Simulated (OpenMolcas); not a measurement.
# Pa³⁺ among point charges: CASSCF and CASPT2 levels and susceptibility

How does a field of 6 point charges split the states of Pa³⁺, and what χT follows?

Program: OpenMolcas 26.06. Level of theory: state-averaged CASSCF and CASPT2, spin-orbit coupling by RASSI with atomic mean-field integrals. These are calculated values, not measurements, unless marked.

## 1. The system

- Species: Pa³⁺ (protactinium, Z = 91, 88 electrons)
- Basis: ANO-RCC-VDZP [8s7p5d3f1g], 84 functions
- Scalar Hamiltonian: DKH2, point nucleus
- Inactive shells: 1s 2s 2p 3s 3p 3d 4s 4p 4d 4f 5s 5p 5d 6s 6p
- Active space: 2 electrons in 7 orbitals (5f)
- Some configurations of this space: 5f²
- Orbitals: optimised for the highest spin of each parity, averaged over all roots

The outer shells:

5f2
```
5f [↑ ][↑ ][  ][  ][  ][  ][  ]
```


Each step is its own input file, run in one work folder so that later steps find the files of earlier ones. Labels, J, g values, rates, χT and fits are worked out afterwards by a script from the matrices that RASSI stores. The input lists half of the charges; inversion (Group=XYZ) makes the rest.

## 2. One- and two-electron integrals

Input file a.inp:

```
&GATEWAY
Coord
1

Pa 0.0 0.0 0.0
Basis=ANO-RCC-VDZP
Group=XYZ
NoMove
AngMom=0.0 0.0 0.0
AMFI
XField
3 Angstrom 0
0.000000 2.033076 1.437602 -1.000000
1.760696 -1.016538 1.437602 -1.000000
1.760696 1.016538 -1.437602 -1.000000
&SEWARD
```

Run with:

```
> OMP_NUM_THREADS=1 MOLCAS_MEM=2252 MOLCAS_PROJECT=a pymolcas a.inp > a.log
```

Output:

```text
Basis set label: PA.ANO-RCC...8S7P5D3F1G.

      Electronic valence basis set:
      ------------------
      Associated Effective Charge  91.000000 au
      Associated Actual Charge     91.000000 au
      Nuclear Model: Point charge

      Shell  nPrim  nBasis  Cartesian Spherical Contaminant
         s      27       8        X
         p      24       7        X
         d      18       5                 X
         f      14       3                 X
         g       6       1                 X
                  Relativistic Douglas-Kroll-Hess integrals:
                    - DKH order of Hamiltonian: 2
                    - DKH order of Properties : 0
                  Atomic mean-field integrals
```

## 3. Reference wave functions, triplets of even parity, 21 roots

Input file a.inp:

```
&RASSCF
FileOrb=start.orb
Symmetry=1
Spin=3
nActEl=2 0 0
Inactive=21 22
Ras2=0 7
CIRoot=21 21 1
SDav=21
CIMx=300
Iter=120 100
PrWF=0.3
OrbListing=Nothing
MaxOrb=0
>>> COPY $Project.JobIph JOB001
```

Run with:

```
> OMP_NUM_THREADS=1 MOLCAS_MEM=2252 MOLCAS_PROJECT=a pymolcas a.inp > a.log
```

start.orb holds the contracted functions of the basis, ordered by shell, or the orbitals of the step before.

Output, shortened:

```text
[...]
      Number of active orbitals                  7
[...]
      Spin quantum number                      1.0
[...]
      Active orbitals                            0   7
[...]
      Number of CSFs                            21
      Number of root(s) required                21
[...]
      Convergence after 10 iterations
[...]
      Natural orbitals and occupation numbers for root  1
      sym 2:   0.518910   0.477152   0.003938   0.000000   0.477152   0.003938   0.518910
      Natural orbitals and occupation numbers for root  2
      sym 2:   0.517494   0.478514   0.478514   0.003992   0.517494   0.003992   0.000000
      Natural orbitals and occupation numbers for root  3
      sym 2:   0.405094   0.043144   0.551762   0.043144   0.405094   0.000000   0.551762
::    RASSCF root number  1 Total energy: -27180.32636862
::    RASSCF root number  2 Total energy: -27180.32636862
::    RASSCF root number  3 Total energy: -27180.32636861
[...]
::    RASSCF root number 18 Total energy: -27180.30105570
::    RASSCF root number 19 Total energy: -27180.23659603
::    RASSCF root number 20 Total energy: -27180.23659603
::    RASSCF root number 21 Total energy: -27180.23659602
```

## 4. Reference wave functions, singlets of even parity, 28 roots

Input file a.inp:

```
&RASSCF
FileOrb=start.orb
Symmetry=1
Spin=1
nActEl=2 0 0
Inactive=21 22
Ras2=0 7
CIRoot=28 28 1
SDav=28
CIMx=300
Iter=120 100
PrWF=0.3
OrbListing=Nothing
MaxOrb=0
CIOnly
>>> COPY $Project.JobIph JOB002
```

Output, shortened:

```text
[...]
      Number of active orbitals                  7
[...]
      Spin quantum number                      0.0
[...]
      Active orbitals                            0   7
[...]
      Number of CSFs                            28
      Number of root(s) required                28
[...]
      Natural orbitals and occupation numbers for root  1
      sym 2:   1.363937   0.197832   0.014189   0.197832   0.014189   0.197831   0.014189
      Natural orbitals and occupation numbers for root  2
      sym 2:   0.567763   0.567763   0.219576   0.212660   0.219576  -0.000000   0.212660
      Natural orbitals and occupation numbers for root  3
      sym 2:   0.778857   0.221139   0.778857   0.000000   0.221139   0.000004   0.000004
::    RASSCF root number  1 Total energy: -27180.30401130
::    RASSCF root number  2 Total energy: -27180.30274581
::    RASSCF root number  3 Total energy: -27180.30274580
[...]
::    RASSCF root number 25 Total energy: -27180.23867523
::    RASSCF root number 26 Total energy: -27180.23748461
::    RASSCF root number 27 Total energy: -27180.23748460
::    RASSCF root number 28 Total energy: -27180.12653705
```

CIOnly: the orbitals of an earlier block are kept, and only the CI is solved.

## 5. State interaction with spin-orbit coupling

Input file a.inp:

```
&RASSI
NrOfJobIphs=2 21 28
1 2 3 4 5 6 7 8 9 10 11 12 13 14 15 16 17 18 19 20 21
1 2 3 4 5 6 7 8 9 10 11 12 13 14 15 16 17 18 19 20 21 22 23 24 25 26 27
28
IphNames
JOB001
JOB002
EJob
SpinOrbit
DIPRint=1.0
SOCoupling=1000.0
Subsets=2
Property=9
'ANGMOM' 1 'ANGMOM' 2 'ANGMOM' 3 'MLTPL  1' 1 'MLTPL  1' 2 'MLTPL  1' 3
'AMFI' 1 'AMFI' 2 'AMFI' 3
SOProperty=3
'ANGMOM' 1 'ANGMOM' 2 'ANGMOM' 3
```

Run with:

```
> OMP_NUM_THREADS=1 MOLCAS_MEM=2252 MOLCAS_PROJECT=a pymolcas a.inp > a.log
```

Output:

```text
SPIN-FREE ENERGIES:
  (Shifted by EMIN (a.u.) =     -27180.3263686175)

 SF State       Relative EMIN(au)   Rel lowest level(eV)    D:o, cm**(-1)      L_eff

     1             0.0000000000        0.0000000000              0.0000         5.0
     2             0.0000000007        0.0000000204              0.0002         5.0
     3             0.0000000032        0.0000000879              0.0007         5.0
     4             0.0024434095        0.0664885592            536.2664         5.0
     5             0.0024434107        0.0664885918            536.2667         5.0
     6             0.0024434150        0.0664887102            536.2676         5.0
     7             0.0053083309        0.1444470431           1165.0440         4.9
     8             0.0053083337        0.1444471193           1165.0446         4.9
     9             0.0053083379        0.1444472318           1165.0455         4.9
    10             0.0057165807        0.1555560852           1254.6444         5.0
    11             0.0057165847        0.1555561951           1254.6453         5.0
    12             0.0212396181        0.5779594506           4661.5573         3.2
    13             0.0212396181        0.5779594506           4661.5573         3.2
    14             0.0212396181        0.5779594506           4661.5573         3.2
    22             0.0223573187        0.6083736351           4906.8643         4.0
    15             0.0229089049        0.6233830586           5027.9234         3.0
    16             0.0229089063        0.6233830970           5027.9238         3.0
    17             0.0229089073        0.6233831244           5027.9240         3.0
    23             0.0236228122        0.6428094662           5184.6080         4.0
    24             0.0236228148        0.6428095377           5184.6086         4.0
    25             0.0236228166        0.6428095867           5184.6090         4.0
    26             0.0240846141        0.6553757378           5285.9618         4.0
    27             0.0240846172        0.6553758216           5285.9625         4.0
    18             0.0253129186        0.6887996040           5555.5435         3.0
    28             0.0280457920        0.7631648773           6155.3398         4.0
    29             0.0280457930        0.7631649052           6155.3401         4.0
    30             0.0280457936        0.7631649220           6155.3402         4.0
    31             0.0660653809        1.7977305984          14499.6751         2.2
    32             0.0660653841        1.7977306845          14499.6758         2.2
    33             0.0660653870        1.7977307638          14499.6765         2.2
    34             0.0726704280        1.9774630855          15949.3154         2.4
    35             0.0726704300        1.9774631382          15949.3158         2.4
    36             0.0793340169        2.1587885752          17411.8041         6.0
    37             0.0800154404        2.1773310533          17561.3593         6.0
    38             0.0800154429        2.1773311237          17561.3598         6.0
    39             0.0800154539        2.1773314208          17561.3622         6.0
    40             0.0808604829        2.2003258328          17746.8247         6.0
    41             0.0808604886        2.2003259869          17746.8259         6.0
    42             0.0808604944        2.2003261448          17746.8272         6.0
    43             0.0853462940        2.3223909716          18731.3464         6.0
Eigenvalues of complex Hamiltonian:
   -----------------------------------
  (Shifted by EMIN (a.u.) =     -27180.3263686175)

 SO State       Relative EMIN(au)   Rel lowest level(eV)    D:o, cm**(-1)     J-value

     1            -0.0259951069        0.0000000000              0.0000         3.2
     2            -0.0242685069        0.0469831786            378.9449         3.2
     3            -0.0242685016        0.0469833240            378.9461         3.3
     4            -0.0242684993        0.0469833857            378.9466         3.1
     5            -0.0233357400        0.0723650603            583.6636         3.2
     6            -0.0233357352        0.0723651909            583.6646         3.2
     7            -0.0203711476        0.1530357277           1234.3164         3.3
     8            -0.0203711438        0.1530358326           1234.3172         2.9
     9            -0.0203711434        0.1530358429           1234.3173         3.4
    10            -0.0022575252        0.6459325039           5209.7970         3.6
    11            -0.0022575247        0.6459325177           5209.7971         3.7
    12            -0.0022575218        0.6459325972           5209.7977         3.7
    13            -0.0022364723        0.6465053819           5214.4176         4.1
    14            -0.0022364711        0.6465054148           5214.4178         3.8
    15            -0.0022364685        0.6465054858           5214.4184         4.0
    16            -0.0009440397        0.6816742658           5498.0737         3.2
    17            -0.0009440383        0.6816743038           5498.0740         3.2
    18             0.0013361375        0.7437210468           5998.5148         3.5
    19             0.0013361395        0.7437211038           5998.5152         4.7
    20             0.0013361427        0.7437211889           5998.5159         3.5
    21             0.0031244076        0.7923823571           6390.9947         2.0
    22             0.0031244093        0.7923824025           6390.9951         2.5
    23             0.0031244103        0.7923824303           6390.9953         2.0
    24             0.0038889052        0.8131853961           6558.7825         2.8
    25             0.0038889071        0.8131854483           6558.7830         2.8
    26             0.0138825822        1.0851272005           8752.1411         3.4
    27             0.0149856175        1.1151423212           8994.2294         3.5
    28             0.0149856178        1.1151423288           8994.2294         3.1
    29             0.0149856205        1.1151424035           8994.2301         3.3
    30             0.0161460297        1.1467187444           9248.9104         3.4
    31             0.0161460328        1.1467188287           9248.9111         3.1
    32             0.0161460330        1.1467188350           9248.9111         3.5
    33             0.0163581283        1.1524902407           9295.4607         3.9
    34             0.0163581305        1.1524903031           9295.4612         3.9
    35             0.0176693201        1.1881695897           9583.2340         3.6
    36             0.0186332300        1.2143989129           9794.7878         2.7
    37             0.0186332308        1.2143989338           9794.7880         2.4
    38             0.0186332315        1.2143989529           9794.7881         2.7
    39             0.0188200131        1.2194815403           9835.7819         4.4
    40             0.0188200171        1.2194816490           9835.7828         5.0
    41             0.0188200198        1.2194817212           9835.7834         4.2
Weights of the five most important spin-orbit-free states for each spin-orbit state.

 SO State  Total energy (au)           Spin-free states, spin, and weights
 -------------------------------------------------------------------------------------------------------
    1        -0.025995       1 1.0  0.3030    2 1.0  0.3030    3 1.0  0.3030   22 0.0  0.0819    7 1.0  0.0021
    2        -0.024269       1 1.0  0.2082    2 1.0  0.2082    5 1.0  0.1896    4 1.0  0.1884   10 1.0  0.1105
    3        -0.024269       3 1.0  0.2082    1 1.0  0.2082    4 1.0  0.1890    6 1.0  0.1884   24 0.0  0.0832
    4        -0.024268       3 1.0  0.2082    2 1.0  0.2082    6 1.0  0.1896    5 1.0  0.1878   25 0.0  0.0832
    5        -0.023336       4 1.0  0.2660    5 1.0  0.2651    3 1.0  0.1030    7 1.0  0.0995   26 0.0  0.0864
    6        -0.023336       6 1.0  0.3538    9 1.0  0.1110    5 1.0  0.0895    4 1.0  0.0887   27 0.0  0.0864
    7        -0.020371       7 1.0  0.3200   10 1.0  0.2509    8 1.0  0.2012   11 1.0  0.1029   28 0.0  0.0774
    8        -0.020371       9 1.0  0.2679   10 1.0  0.2654    7 1.0  0.1509    8 1.0  0.1170   11 1.0  0.0885
    9        -0.020371      11 1.0  0.3393    9 1.0  0.2533    8 1.0  0.2176   29 0.0  0.0774    7 1.0  0.0649
   10        -0.002258       2 1.0  0.1815    3 1.0  0.1808    5 1.0  0.1755    6 1.0  0.1754   10 1.0  0.0663
   11        -0.002258       3 1.0  0.1818    1 1.0  0.1808    4 1.0  0.1755    6 1.0  0.1753   10 1.0  0.0663
   12        -0.002258       1 1.0  0.1816    2 1.0  0.1812    4 1.0  0.1754    5 1.0  0.1753   11 1.0  0.0884
```

These steps: 8.8 s of run time, 1 thread, shared host.

States without spin-orbit coupling:

```
  state  degeneracy  E (cm-1)  free-ion L (%)
triplet           3         0          H (99)
triplet           3       536          H (99)
triplet           3      1165          H (92)
     3E           2      1255         H (100)
triplet           3      4662          F (91)
    1A1           1      4907          G (98)
triplet           3      5028          F (99)
singlet           3      5185          G (99)
     1E           2      5286          G (99)
    3A2           1      5556         F (100)
singlet           3      6155          G (99)
singlet           3     14500          D (98)
     1E           2     15949          D (93)
    1A1           1     17412          I (98)
singlet           3     17561          I (99)
singlet           3     17747         I (100)
    1A2           1     18731         I (100)
singlet           3     19246          I (98)
     1E           2     19508          I (93)
triplet           3     19703          P (99)
    1A1           1     43858         S (100)
```

With spin-orbit coupling:

| E (cm-1) | Degeneracy | Label | 2S+1 | J | abs mJ (%) |
| --- | --- | --- | --- | --- | --- |
| 0.0 | 1 | A1 | 3 | 3.99 | 3 (74) |
| 378.9 | 3 |  | 3 | 4.00 | 3 (33) |
| 583.7 | 2 | E | 3 | 3.98 | 2 (59) |
| 1234 | 3 |  | 3 | 3.98 | 4 (34) |
| 5210 | 3 |  | 3 | 4.60 | 2 (44) |
| 5214 | 3 |  | 3 | 4.99 | 4 (45) |
| 5498 | 2 | E | 3 | 4.03 | 1 (57) |
| 5999 | 3 |  | 3 | 4.94 | 5 (30) |
| 6391 | 3 |  | 3 | 2.77 | 2 (44) |
| 6559 | 2 | E | 3 | 3.49 | 1 (60) |
| 8752 | 1 | A1 | 3 | 4.29 | 3 (68) |
| 8994 | 3 |  | 3 | 4.16 | 2 (29) |
| 9249 | 3 |  | 3 | 4.20 | 1 (34) |
| 9295 | 2 | E | 3 | 4.83 | 2 (44) |
| 9583 | 1 | A2 | 3 | 4.49 | 3 (60) |
| 9795 | 3 |  | 3 | 3.31 | 2 (48) |
| 9836 | 3 |  | 3 | 5.65 | 5 (31) |
| 9855 | 2 | E | 3 | 5.33 | 4 (34) |
| 10254 | 3 |  | 3 | 3.79 | 1 (37) |
| 10378 | 1 | A2 | 3 | 4.93 | 3 (66) |
| 10758 | 3 |  | 3 | 5.68 | 2 (32) |
| 10963 | 3 |  | 3 | 5.72 | 1 (37) |
| 11089 | 1 | A1 | 3 | 5.74 | 0 (38) |
| 14966 | 1 | A1 | 3 | 4.08 | 3 (72) |

Powder χT (cm³ K/mol): 0.01 at 2 K, 0.03 at 5 K, 0.06 at 10 K, 0.12 at 20 K, 0.30 at 50 K, 0.59 at 100 K, 0.85 at 150 K, 1.06 at 200 K, 1.21 at 250 K, 1.31 at 300 K.

## 6. CASPT2: IPEA 0.25, imaginary shift 0.1 (closed shells correlated: 6s 6p)

Input file a.inp:

```
>>> COPY JOB001 $Project.JobIph
&CASPT2
Multistate=21 1 2 3 4 5 6 7 8 9 10 11 12 13 14 15 16 17 18 19 20 21
NoMult
Frozen=20 19
IPEA=0.25
Imaginary=0.1
MaxIter=60
WThr=0.0 0.3 0.05
PrWF=0.5
NoMix
>>> COPY JOB002 $Project.JobIph
&CASPT2
Multistate=28 1 2 3 4 5 6 7 8 9 10 11 12 13 14 15 16 17 18 19 20 21 22
23 24 25 26 27 28
NoMult
Frozen=20 19
IPEA=0.25
Imaginary=0.1
MaxIter=60
WThr=0.0 0.3 0.05
PrWF=0.5
NoMix
```

Output, shortened:

```text
[...]
      Active orbitals                            0   7
[...]
      E2 (Variational):          -0.1962958408
      Total energy:          -27180.5226644583
[...]
::    CASPT2 Root  1     Total energy: -27180.52266446
::    CASPT2 Root  2     Total energy: -27180.52265769
[...]
::    CASPT2 Root 25     Total energy: -27180.44750743
::    CASPT2 Root 26     Total energy: -27180.44416145
::    CASPT2 Root 27     Total energy: -27180.44432707
::    CASPT2 Root 28     Total energy: -27180.37139281
```

This run took 12 s in all on 1 thread, shared host.

SS-CASPT2: lowest energy less the reference's lowest, -0.1963 hartree; reference weights 0.857 to 0.939, a spread that points to intruder states, a small active space or orbitals unfit for some roots.

States without spin-orbit coupling:

```
  state  degeneracy  E (cm-1)  free-ion L (%)
triplet           3         0          H (99)
triplet           3       753          H (99)
triplet           3      1068          H (92)
     3E           2      1518         H (100)
    3A2           1      3804         F (100)
singlet           3      4023          G (99)
triplet           3      4088          F (91)
triplet           3      4302          F (99)
     1E           2      4448          G (99)
    1A1           1      4503          G (98)
singlet           3      5528          G (99)
singlet           3     10462          D (98)
     1E           2     11342          D (93)
    1A1           1     14383          I (98)
singlet           3     14734          I (99)
triplet           3     14743          P (99)
singlet           3     14869         I (100)
    1A2           1     15813         I (100)
singlet           3     16801          I (98)
     1E           2     17201          I (93)
    1A1           1     33190         S (100)
```

With spin-orbit coupling:

| E (cm-1) | Degeneracy | Label | 2S+1 | J | abs mJ (%) |
| --- | --- | --- | --- | --- | --- |
| 0 | 1 | A1 | 3 | 3.99 | 3 (74) |
| 410 | 3 |  | 3 | 4.00 | 3 (33) |
| 630 | 2 | E | 3 | 3.98 | 2 (59) |
| 1240 | 3 |  | 3 | 3.98 | 4 (34) |
| 4840 | 3 |  | 3 | 2.83 | 2 (44) |
| 5010 | 2 | E | 3 | 2.81 | 1 (63) |
| 5350 | 3 |  | 3 | 4.98 | 4 (45) |
| 5710 | 3 |  | 3 | 4.55 | 2 (44) |
| 6120 | 2 | E | 3 | 4.55 | 1 (54) |
| 6130 | 3 |  | 3 | 4.93 | 5 (30) |
| 8400 | 3 |  | 3 | 4.09 | 3 (30) |
| 8430 | 1 | A1 | 3 | 4.21 | 3 (70) |
| 8740 | 3 |  | 3 | 3.30 | 1 (51) |
| 8790 | 2 | E | 3 | 4.14 | 2 (56) |
| 9100 | 3 |  | 3 | 3.18 | 2 (51) |
| 9150 | 1 | A2 | 3 | 3.31 | 0 (51) |
| 9180 | 3 |  | 3 | 3.99 | 1 (32) |
| 9730 | 2 | E | 3 | 5.88 | 4 (38) |
| 9850 | 3 |  | 3 | 5.91 | 5 (30) |
| 10300 | 1 | A2 | 3 | 5.81 | 3 (79) |
| 10750 | 3 |  | 3 | 5.88 | 2 (34) |
| 10820 | 3 |  | 3 | 5.87 | 1 (38) |
| 10850 | 1 | A1 | 3 | 5.81 | 0 (38) |
| 14480 | 1 | A1 | 3 | 4.06 | 3 (71) |

Powder χT (cm³ K/mol): 0.01 at 2 K, 0.03 at 5 K, 0.05 at 10 K, 0.11 at 20 K, 0.27 at 50 K, 0.54 at 100 K, 0.80 at 150 K, 1.01 at 200 K, 1.16 at 250 K, 1.27 at 300 K.

## 7. The methods side by side

A. CASSCF
B. SS-CASPT2, IPEA 0.25, imaginary shift 0.1 (closed shells correlated: 6s 6p)

```
method  ground state  first state of that spin (cm-1)  first gap with spin-orbit (cm-1)  χT at 300 K
     A       triplet                    triplet 536.3                             378.9         1.31
     B       triplet                    triplet 753.2                             411.7         1.27
```

## 8. What came out

| quantity | value |
| --- | --- |
| method | SS-CASPT2, IPEA 0.25, imaginary shift 0.1 (closed shells correlated: 6s 6p) |
| spin-free ground state | triplet, 3-fold in its orbital part |
| first state of the same spin within the active space | triplet at 753 cm⁻¹ |
| lowest level | 1-fold A1 |
| next level | 411.7 cm⁻¹ |
| χT at 300 K | 1.27 cm³ K/mol |
| effective moment at 300 K | 3.19 μB |

Cost by method:

```
                                              method  time of its own steps  time with the reference
                                           A. CASSCF                  8.8 s                    8.8 s
B. SS-CASPT2, IPEA 0.25, imaginary shift 0.1, +6s 6p                   12 s                     21 s
```

Times are of one thread on a shared host.

In words: The spin-free ground state (triplet) comes to 99 % from free-ion H terms and keeps the highest spin of the shell. The singlets rest on orbitals optimised for another spin in at least one step, which raises them against the optimised states. CASPT2 does not keep the components of a term degenerate, and the means are used. Reference weights range from 0.86 to 0.94, which points to intruder states or a small active space for some roots. Point charges carry no covalency, so the field is a model and not that of real ligands.
